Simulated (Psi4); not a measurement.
# BrF (bromine fluoride) at B3LYP/6-31G(d) (Cartesian functions)

What is the vertical ionisation energy of BrF (bromine fluoride) at B3LYP/6-31G* (Cartesian functions)? 

Program for the calculation: Psi4 1.11.

3 further runs of the same task are left out: 3 that didn't finish.

**The experiment to reproduce.**

From NIST CCCBDB, for the gas: dipole moment 1.42 D.

The results are compared with them further down.

**1. The structure to begin with**

BrF has 2 atoms, charge 0, and is taken as a singlet. SMILES: `FBr`. Geometry: relaxed at PBE0-D4/def2-TZVP.

Bond lengths: F1–Br2 1.754 Å.

**2. Energy and forces at B3LYP/6-31G(d) (Cartesian functions)**

Contents of brf.json:

```json
{
  "schema_name": "qcschema_input",
  "schema_version": 1,
  "molecule": {
    "schema_name": "qcschema_molecule",
    "schema_version": 2,
    "symbols": ["F", "Br"],
    "geometry": [0.0, 0.0, 0.04386054, 0.0, 0.0, 3.3575331],
    "molecular_charge": 0,
    "molecular_multiplicity": 1,
    "fix_symmetry": "c1"
  },
  "driver": "gradient",
  "model": {
    "method": "b3lyp",
    "basis": "6-31G*"
  },
  "keywords": {
    "puream": false,
    "e_convergence": 1e-09,
    "d_convergence": 1e-08,
    "scf_type": "pk",
    "dft_radial_points": 99,
    "dft_spherical_points": 590,
    "scf_properties": ["MAYER_INDICES", "WIBERG_LOWDIN_INDICES", "QUADRUPOLE"]
  }
}
```

Launch:

```sh
$ psi4 --qcschema brf.json -n 1 --memory 2200MB
```

stdout:

```text
Psi4 1.11 release

gradient() will perform analytic gradient computation.

   => Loading Basis Set <=

    Name: 6-31G*
    Role: ORBITAL
    Keyword: BASIS

         ---------------------------------------------------------
                                   SCF
                              RKS Reference
                        1 Threads,   2098 MiB Core
         ---------------------------------------------------------

  ==> Geometry <==

    Molecular point group: c1
    Full point group: C_inf_v

    Geometry (in Bohr), charge = 0, multiplicity = 1:

       Center              X                  Y                   Z               Mass
    ------------   -----------------  -----------------  -----------------  -----------------
         F            0.000000000000     0.000000000000    -2.670733602333    18.998403162730
         BR           0.000000000000     0.000000000000     0.642938957667    78.918337600000

  Running in c1 symmetry.

  Rotational constants: A = ************  B =      0.35804  C =      0.35804 [cm^-1]
  Rotational constants: A = ************  B =  10733.90314  C =  10733.90314 [MHz]
  Nuclear repulsion =   95.060690003722030

  Charge       = 0
  Multiplicity = 1
  Electrons    = 44
  Nalpha       = 22
  Nbeta        = 22

  ==> Algorithm <==

  SCF Algorithm Type is PK.
  DIIS enabled.
  MOM disabled.
  Fractional occupation disabled.
  Guess Type is SAD.
  Energy threshold   = 1.00e-09
  Density threshold  = 1.00e-08
  Integral threshold = 1.00e-12

  ==> Primary Basis <==

  Basis Set: 6-31G*
    Blend: 6-31G*
    Number of shells: 18
    Number of basis functions: 50
    Number of Cartesian functions: 50
    Spherical Harmonics?: false
    Max angular momentum: 2

  ==> DFT Potential <==

   => LibXC <=

    Version 7.1.2

   => Composite Functional: B3LYP <=

    B3LYP Hyb-GGA Exchange-Correlation Functional

    Deriv               =              1
    GGA                 =           TRUE
    Meta                =          FALSE

    Exchange Hybrid     =           TRUE
    MP2 Hybrid          =          FALSE

   => Exchange Functionals <=

    0.0800   Slater exchange
    0.7200         Becke 88

   => Exact (HF) Exchange <=

    0.2000               HF

   => Correlation Functionals <=

    0.1900   Vosko, Wilk & Nusair (VWN5_RPA)
    0.8100   Lee, Yang & Parr

   => LibXC Density Thresholds  <==

    XC_HYB_GGA_XC_B3LYP:  1.00E-15

   => Molecular Quadrature <=

    Radial Scheme          =       TREUTLER
    Pruning Scheme         =           NONE
    Nuclear Scheme         =       TREUTLER

    Blocking Scheme        =         OCTREE
    BS radius alpha        =              1
    Pruning alpha          =              1
    Radial Points          =             99
    Spherical Points       =            590
    Total Points           =         108832
    Total Blocks           =            878
    Max Points             =            256
    Max Functions          =             50
    Weights Tolerance      =       1.00E-15

  ==> Integral Setup <==

  Using in-core PK algorithm.
   Calculation information:
      Number of atoms:                   2
      Number of AO shells:              18
      Number of primitives:             58
      Number of atomic orbitals:        50
      Number of basis functions:        50

      Integral cutoff                 1.00e-12
      Number of threads:                 1

  Performing in-core PK
  Using 1626900 doubles for integral storage.
  We computed 14001 shell quartets total.
  Whereas there are 14706 unique shell quartets.

  ==> DiskJK: Disk-Based J/K Matrices <==

    J tasked:                  Yes
    K tasked:                  Yes
    wK tasked:                  No
    Memory [MiB]:             1447
    Schwarz Cutoff:          1E-12

  Cached 100.0% of DFT collocation blocks in 0.124 [GiB].

  Minimum eigenvalue in the overlap matrix is 7.2456266219E-04.
  Reciprocal condition number of the overlap matrix is 1.4334595019E-04.
    Using symmetric orthogonalization.

  ==> Pre-Iterations <==

  SCF Guess: Superposition of Atomic Densities via on-the-fly atomic UHF (no occupation information).

   -------------------------
    Irrep   Nso     Nmo
   -------------------------
     A         50      50
   -------------------------
    Total      50      50
   -------------------------

  ==> Iterations <==

                        Total Energy        Delta E     RMS |[F,P]|

   @RKS iter SAD: -2671.98810895488486   -2.67199e+03   0.00000e+00
   @RKS iter   1: -2673.36933393292293   -1.38122e+00   3.17586e-02 DIIS/ADIIS
   @RKS iter   2: -2673.43874874173571   -6.94148e-02   2.76832e-02 DIIS/ADIIS
   @RKS iter   3: -2673.64655614727826   -2.07807e-01   1.51126e-03 DIIS/ADIIS
   @RKS iter   4: -2673.64735977415830   -8.03627e-04   1.11106e-03 DIIS/ADIIS
   @RKS iter   5: -2673.64842142705447   -1.06165e-03   1.46640e-04 DIIS/ADIIS
   @RKS iter   6: -2673.64844326038292   -2.18333e-05   1.56156e-05 DIIS
   @RKS iter   7: -2673.64844363480915   -3.74426e-07   2.29937e-06 DIIS
   @RKS iter   8: -2673.64844364126202   -6.45286e-09   2.09094e-07 DIIS
   @RKS iter   9: -2673.64844364131841   -5.63887e-11   1.14148e-08 DIIS
   @RKS iter  10: -2673.64844364131841    0.00000e+00   7.66095e-10 DIIS
  Energy and wave function converged.

  ==> Post-Iterations <==

   Electrons on quadrature grid:
      Ntotal   =   43.9999994854 ; deviation = -5.146e-07

    Orbital Energies [Eh]
    ---------------------

    Doubly Occupied:

       1A   -482.930010     2A    -62.586246     3A    -56.409794
       4A    -56.402745     5A    -56.402745     6A    -24.725469
       7A     -8.772695     8A     -6.609634     9A     -6.586176
      10A     -6.586176    11A     -2.701603    12A     -2.694963
      13A     -2.694963    14A     -2.676493    15A     -2.676493
      16A     -1.199988    17A     -0.792230    18A     -0.499493
      19A     -0.450352    20A     -0.450352    21A     -0.304798
      22A     -0.304798

    Virtual:

      23A     -0.121402    24A      0.170171    25A      0.292323
      26A      0.301824    27A      0.301824    28A      0.547556
      29A      0.547556    30A      0.563444    31A      0.563444
      32A      0.705086    33A      1.145012    34A      1.243371
      35A      1.243371    36A      1.567586    37A      1.694222
      38A      1.831880    39A      1.831880    40A      1.904896
      41A      1.904896    42A      2.453841    43A      3.794447
      44A      4.660453    45A      4.660453    46A      4.712848
      47A      4.712848    48A      4.889046    49A      6.208423
      50A     90.198549

    Final Occupation by Irrep:
              A
    DOCC [    22 ]
    NA   [    22 ]
    NB   [    22 ]

  @RKS Final Energy: -2673.64844364131841

   => Energetics <=

    Nuclear Repulsion Energy =             95.0606900037220299
    One-Electron Energy =               -3908.9738876708570388
    Two-Electron Energy =                1222.0990118339473156
    DFT Exchange-Correlation Energy =     -81.8342578081304879
    Empirical Dispersion Energy =           0.0000000000000000
    VV10 Nonlocal Energy =                  0.0000000000000000
    Total Energy =                      -2673.6484436413184085

Computation Completed

Properties will be evaluated at   0.000000,   0.000000,   0.000000 [a0]

Properties computed using the SCF density matrix

 Multipole Moments:

 ------------------------------------------------------------------------------------
     Multipole            Electronic (a.u.)      Nuclear  (a.u.)        Total (a.u.)
 ------------------------------------------------------------------------------------

 L = 1.  Multiply by 2.5417464519 to convert [e a0] to [Debye]
 Dipole X            :          0.0000000            0.0000000            0.0000000
 Dipole Y            :          0.0000000            0.0000000            0.0000000
 Dipole Z            :          2.0587350           -1.5337389            0.5249961
 Magnitude           :                                                    0.5249961

 L = 2.  Multiply by 1.3450342976 to convert [e a0^2] to [Debye ang]
 Quadrupole XX       :        -17.0190040            0.0000000          -17.0190040
 Quadrupole XY       :         -0.0000000            0.0000000           -0.0000000
 Quadrupole XZ       :          0.0000000            0.0000000            0.0000000
 Quadrupole YY       :        -17.0190040            0.0000000          -17.0190040
 Quadrupole YZ       :          0.0000000            0.0000000            0.0000000
 Quadrupole ZZ       :        -94.6069833           78.6633294          -15.9436539
 Traceless XX        :         25.8626598          -26.2211098           -0.3584500
 Traceless YY        :         25.8626598          -26.2211098           -0.3584500
 Traceless ZZ        :        -51.7253195           52.4422196            0.7169000

 ------------------------------------------------------------------------------------

  Mayer Bond Indices:

  Irrep: 1 Size: 2 x 2

                 1                   2

    1     0.00000000000000     0.94047387535799
    2     0.94047387535799     0.00000000000000

  Atomic Valences:

 #  #
 Irrep: 1
      1:    0.940473875357987
      2:    0.940473875357987

  Wiberg Bond Indices using Orthogonal Lowdin Orbitals:

  Irrep: 1 Size: 2 x 2

                 1                   2

    1     0.00000000000000     1.09208683312763
    2     1.09208683312763     0.00000000000000

  Atomic Valences:

 #  #
 Irrep: 1
      1:    1.092086833127625
      2:    1.092086833127625

	total time  =          5 seconds =       0.08 minutes

         ------------------------------------------------------------
                                   SCF GRAD
         ------------------------------------------------------------

  ==> Geometry <==

    Molecular point group: c1
    Full point group: C_inf_v

    Geometry (in Bohr), charge = 0, multiplicity = 1:

       Center              X                  Y                   Z               Mass
    ------------   -----------------  -----------------  -----------------  -----------------
         F            0.000000000000     0.000000000000    -2.670733602333    18.998403162730
         BR           0.000000000000     0.000000000000     0.642938957667    78.918337600000

  Nuclear repulsion =   95.060690003722030

  ==> Basis Set <==

  Basis Set: 6-31G*
    Blend: 6-31G*
    Number of shells: 18
    Number of basis functions: 50
    Number of Cartesian functions: 50
    Spherical Harmonics?: false
    Max angular momentum: 2

  ==> DirectJKGrad: Integral-Direct SCF Gradients <==

    Gradient:                    1
    J tasked:                  Yes
    K tasked:                  Yes
    wK tasked:                  No
    Integrals threads:           1
    Schwarz Cutoff:          1E-12

  ==> DFT Potential <==

   => LibXC <=

    Version 7.1.2

   => Composite Functional: B3LYP <=

    B3LYP Hyb-GGA Exchange-Correlation Functional

    Deriv               =              1
    GGA                 =           TRUE
    Meta                =          FALSE

    Exchange Hybrid     =           TRUE
    MP2 Hybrid          =          FALSE

   => Exchange Functionals <=

    0.0800   Slater exchange
    0.7200         Becke 88

   => Exact (HF) Exchange <=

    0.2000               HF

   => Correlation Functionals <=

    0.1900   Vosko, Wilk & Nusair (VWN5_RPA)
    0.8100   Lee, Yang & Parr

   => LibXC Density Thresholds  <==

    XC_HYB_GGA_XC_B3LYP:  1.00E-15

   => Molecular Quadrature <=

    Radial Scheme          =       TREUTLER
    Pruning Scheme         =           NONE
    Nuclear Scheme         =       TREUTLER

    Blocking Scheme        =         OCTREE
    BS radius alpha        =              1
    Pruning alpha          =              1
    Radial Points          =             99
    Spherical Points       =            590
    Total Points           =         108832
    Total Blocks           =            878
    Max Points             =            256
    Max Functions          =             50
    Weights Tolerance      =       1.00E-15

  -Total Gradient:
     Atom            X                  Y                   Z
    ------   -----------------  -----------------  -----------------
       1        0.000000000000     0.000000000000     0.020125375285
       2       -0.000000000003    -0.000000000001    -0.020121282912

	total time  =          3 seconds =       0.05 minutes

    Psi4 run time: 0:00:08.68
```

The result, in JSON:

```text
{
 "driver": "gradient",
 "model": {
  "method": "b3lyp",
  "basis": "6-31G*"
 },
 "success": true,
 "return_result": [4.885204847615233e-14, 1.00975738399733e-15, 0.02012537528509778, -3.068369505845333e-12, -1.230107901703811e-12, -0.020121282911612193],
 "properties": {
  "calcinfo_nbasis": 50,
  "calcinfo_nmo": 50,
  "calcinfo_nalpha": 22,
  "calcinfo_nbeta": 22,
  "calcinfo_natom": 2,
  "nuclear_repulsion_energy": 95.06069000372203,
  "return_energy": -2673.6484436413184,
  "return_gradient": [4.885204847615233e-14, 1.00975738399733e-15, 0.02012537528509778, -3.068369505845333e-12, -1.230107901703811e-12, -0.020121282911612193],
  "scf_one_electron_energy": -3908.973887670857,
  "scf_two_electron_energy": 1222.0990118339473,
  "scf_xc_energy": -81.83425780813049,
  "scf_dipole_moment": [2.2376857497946882e-14, 5.19107219338243e-14, 0.5249960606318829],
  "scf_total_energy": -2673.6484436413184,
  "scf_total_gradient": [4.885204847615233e-14, 1.00975738399733e-15, 0.02012537528509778, -3.068369505845333e-12, -1.230107901703811e-12, -0.020121282911612193],
  "scf_iterations": 10
 }
}
```

Run time: 12 s. Hardware: 1 thread of Intel Xeon at 2.50GHz (Skylake/Cascade Lake), shared host; peak memory 0.35 GiB.

(Part 1 of 2 ends here.)
